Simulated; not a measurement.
Molecular dynamics of KBa₂Nb₃O₉

input.yaml

```yaml
accuracy: low
crystal:
  lattice:
    - [5.893138, 0.0, 0.0]
    - [-2.946569, 5.103607, 0.0]
    - [0.0, 0.0, 7.210024]
  atoms:
    - { symbol: K, position: [-0.03165225, -0.01384431, 0.02231338] }
    - { symbol: Ba, position: [0.66060597, 0.3163906, 0.3222853] }
    - { symbol: Ba, position: [0.34784377, 0.67634358, 0.68452893] }
    - { symbol: Nb, position: [0.00993041, -0.0001075, 0.49106441] }
    - { symbol: Nb, position: [0.65258996, 0.32849564, 0.8285385] }
    - { symbol: Nb, position: [0.33802193, 0.66458276, 0.16343273] }
    - { symbol: O, position: [0.6810286, 0.86644095, 0.33726037] }
    - { symbol: O, position: [0.31035558, 0.17334885, 0.69241485] }
    - { symbol: O, position: [0.02899771, 0.56394335, 0.00766415] }
    - { symbol: O, position: [0.80263612, 0.6454993, 0.63575992] }
    - { symbol: O, position: [0.54326116, 0.03874437, -0.01420648] }
    - { symbol: O, position: [0.19475075, 0.34316955, 0.31362017] }
    - { symbol: O, position: [0.79211147, 0.15370835, 0.68193997] }
    - { symbol: O, position: [0.50702509, 0.51791061, -0.00731776] }
    - { symbol: O, position: [0.14150792, 0.8342514, 0.33835794] }
basis:
  ecutwfc: 420.0
kpoints:
  mp_grid: { grid: [2, 2, 2] }
hamiltonian:
  xc: pbe
scf:
  occupations: { method: fermi_dirac, width: 0.05 }
  lower_state_search: "off"
md:
  timestep: 1
  n_steps: 260
  ensemble: nve
  temperature: 1170.0
  initial_velocities: maxwell_boltzmann
  seed: 416497
```

Launched with:

```bash
$ dft run input.yaml --threads 1 --pin off --max-ram 3072MiB --backend cpu --events-out ev --progress --plain --runs-dir out
```

It goes on from the last frame of an earlier run, with new velocities.

Output, in part (step lines):

```
md step     0: t =     0.00 fs  T =  1170.0 K  F+E_penalty+E_count = -32218.20411872 eV  E_kin = 2.117279 eV  conserved = -32216.08683994 eV  (10 SCF iters)
md step     1: t =     1.00 fs  T =  1193.8 K  F+E_penalty+E_count = -32218.24738002 eV  E_kin = 2.160426 eV  conserved = -32216.08695370 eV  (8 SCF iters)
md step     2: t =     2.00 fs  T =  1214.0 K  F+E_penalty+E_count = -32218.28397338 eV  E_kin = 2.196926 eV  conserved = -32216.08704714 eV  (9 SCF iters)
md step     3: t =     3.00 fs  T =  1229.6 K  F+E_penalty+E_count = -32218.31233417 eV  E_kin = 2.225221 eV  conserved = -32216.08711286 eV  (9 SCF iters)
md step     4: t =     4.00 fs  T =  1240.1 K  F+E_penalty+E_count = -32218.33130175 eV  E_kin = 2.244156 eV  conserved = -32216.08714609 eV  (8 SCF iters)
md step     5: t =     5.00 fs  T =  1245.0 K  F+E_penalty+E_count = -32218.34019815 eV  E_kin = 2.253053 eV  conserved = -32216.08714488 eV  (4 SCF iters)
md step     6: t =     6.00 fs  T =  1244.3 K  F+E_penalty+E_count = -32218.33886270 eV  E_kin = 2.251752 eV  conserved = -32216.08711112 eV  (4 SCF iters)
md step     7: t =     7.00 fs  T =  1238.1 K  F+E_penalty+E_count = -32218.32763185 eV  E_kin = 2.240581 eV  conserved = -32216.08705103 eV  (4 SCF iters)
[... lines left out ...]
md step   259: t =   259.00 fs  T =  1154.1 K  F+E_penalty+E_count = -32218.17511255 eV  E_kin = 2.088432 eV  conserved = -32216.08668049 eV  (3 SCF iters)
md step   260: t =   260.00 fs  T =  1177.8 K  F+E_penalty+E_count = -32218.21809557 eV  E_kin = 2.131390 eV  conserved = -32216.08670508 eV  (9 SCF iters)
```

The steps, from the saved trajectory:

| time (fs) | T (K) | potential energy less start (eV) | conserved less start (meV/atom) |
| --- | --- | --- | --- |
| 0.0 | 1170 | 0.000 | 0.00 |
| 8.0 | 1227 | -0.103 | -0.01 |
| 16.0 | 1043 | 0.230 | 0.04 |
| 24.0 | 952 | 0.395 | 0.05 |
| 32.0 | 1019 | 0.273 | 0.02 |
| 40.0 | 1020 | 0.271 | 0.02 |
| 48.0 | 934 | 0.428 | 0.02 |
| 56.0 | 833 | 0.611 | 0.05 |
| 64.0 | 887 | 0.513 | 0.05 |
| 72.0 | 1094 | 0.138 | 0.01 |
| 80.0 | 1143 | 0.048 | 0.00 |
| 88.0 | 962 | 0.376 | 0.03 |
| 96.0 | 817 | 0.639 | 0.06 |
| 104.0 | 927 | 0.441 | 0.04 |
| 112.0 | 1192 | -0.041 | 0.01 |
| 120.0 | 1324 | -0.279 | -0.03 |
| 128.0 | 1089 | 0.146 | 0.02 |
| 136.0 | 782 | 0.703 | 0.07 |
| 144.0 | 794 | 0.682 | 0.06 |
| 152.0 | 1007 | 0.295 | 0.01 |
| 160.0 | 1110 | 0.109 | 0.01 |
| 168.0 | 1087 | 0.150 | 0.04 |
| 176.0 | 1097 | 0.132 | 0.02 |
| 184.0 | 1065 | 0.191 | 0.02 |
| 192.0 | 942 | 0.413 | 0.03 |
| 200.0 | 818 | 0.638 | 0.04 |
| 208.0 | 820 | 0.634 | 0.05 |
| 216.0 | 1010 | 0.289 | 0.01 |
| 224.0 | 1121 | 0.088 | -0.02 |
| 232.0 | 958 | 0.385 | 0.02 |
| 240.0 | 792 | 0.684 | 0.06 |
| 248.0 | 863 | 0.556 | 0.04 |
| 256.0 | 1074 | 0.175 | 0.02 |

The run went to its last step. The conserved energy stayed within 0.075 meV per atom of its start (net change 0.009 meV per atom), so the integration is sound. A run of 0.26 ps of so small a system gives no equilibrium averages. Limits of this set-up: coarse k mesh, low accuracy level.

Mean squared displacements from the first frame to the last, about the centre of mass: K 0.04 Å², Ba 0.04 Å², Nb 0.02 Å², O 0.16 Å².

Last frame:

```xyz
15
Lattice="5.8931 0.0000 0.0000 -2.9466 5.1036 0.0000 0.0000 0.0000 7.2100" Properties=species:S:1:pos:R:3
K 0.042 0.009 0.151
Ba 2.852 1.721 2.348
Ba 0.084 3.480 4.690
Nb 0.082 0.073 3.675
Nb 2.944 1.708 6.027
Nb -0.044 3.308 1.255
O 1.432 4.109 2.263
O 1.507 0.738 4.776
O -1.452 2.268 -0.058
O 2.933 3.404 5.068
O 2.769 -0.210 0.217
O -0.088 1.666 2.379
O 4.466 0.800 4.822
O 1.524 2.574 -0.034
O -1.519 4.291 2.481
```

The run took 22 min on 1 thread of Arm Neoverse V1 (shared host), peak memory 0.59 GiB.
